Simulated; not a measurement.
**Ta in [Xe] 4f14 5d3 6s2: an all-electron calculation**

Wanted: eigenvalues, radial structure and energy terms of neutral tantalum.

Program: a radial shooting solver on a logarithmic mesh, Libxc functionals. Level of theory: scalar-relativistic Kohn-Sham, exchange-only PBE, spin-polarised, spherical densities, point nucleus; open shells are filled with parallel spins first. These are calculated values, not measurements, unless marked.

### 1 What is computed

| Item | Value |
| --- | --- |
| element | tantalum (Z = 73) |
| charge | 0 |
| electrons | 73 |
| configuration | [Xe] 4f14 5d3 6s2 |

Outer shells as boxes (Hund's rule):

Ta
```
[Xe] core
4f [↑↓][↑↓][↑↓][↑↓][↑↓][↑↓][↑↓]
5d [↑ ][↑ ][↑ ][  ][  ]
6s [↑↓]
```

### 2 The run

Settings of this run:

```text
Z 73
configuration [Xe] 4f14 5d3 6s2
relativity scalar-relativistic
functional pbe,
spin polarised
nucleus point
c 137.035999084
```

Launch:

```
$ python run_ks.py task.json out
```

The same process makes all the runs of this session.

What does the calculation give?

As calculated:

| quantity | value |
| --- | --- |
| total energy | -15600.2928 hartree |
| exchange-correlation share of it | 1.99 % |
| −T/E | 1.0992 |
| highest occupied level | 5d up, -3.568 eV |
| most extended occupied level | 6s down, <r> = 3.56 bohr |
| radius at density 0.001 e/bohr³ | 4.93 bohr |
| maxima of the radial density | 4 |
| ionisation energy, NIST | 7.550 (exp.) eV |

**Reading.** The radial density shows 4 maxima for 6 occupied principal shells; where shells overlap, one shows as a shoulder or not at all. −T/E is 1.099: with relativity the kinetic term as defined here no longer equals −E. The top level binds by 3.568 eV, 47 % of the NIST ionisation energy of 7.550 eV; the potential of a semilocal functional falls off too fast, so its top eigenvalue is too shallow. Open shells are spherical and high-spin; term and fine-structure splittings are not resolved. Spin-orbit splitting is averaged out at the scalar-relativistic level.

**Sources of the measured values.**

NIST reports: ionisation energy of Ta 7.54957 eV.

The run behind this took 0.43 s of wall time on one thread (processor not recorded).
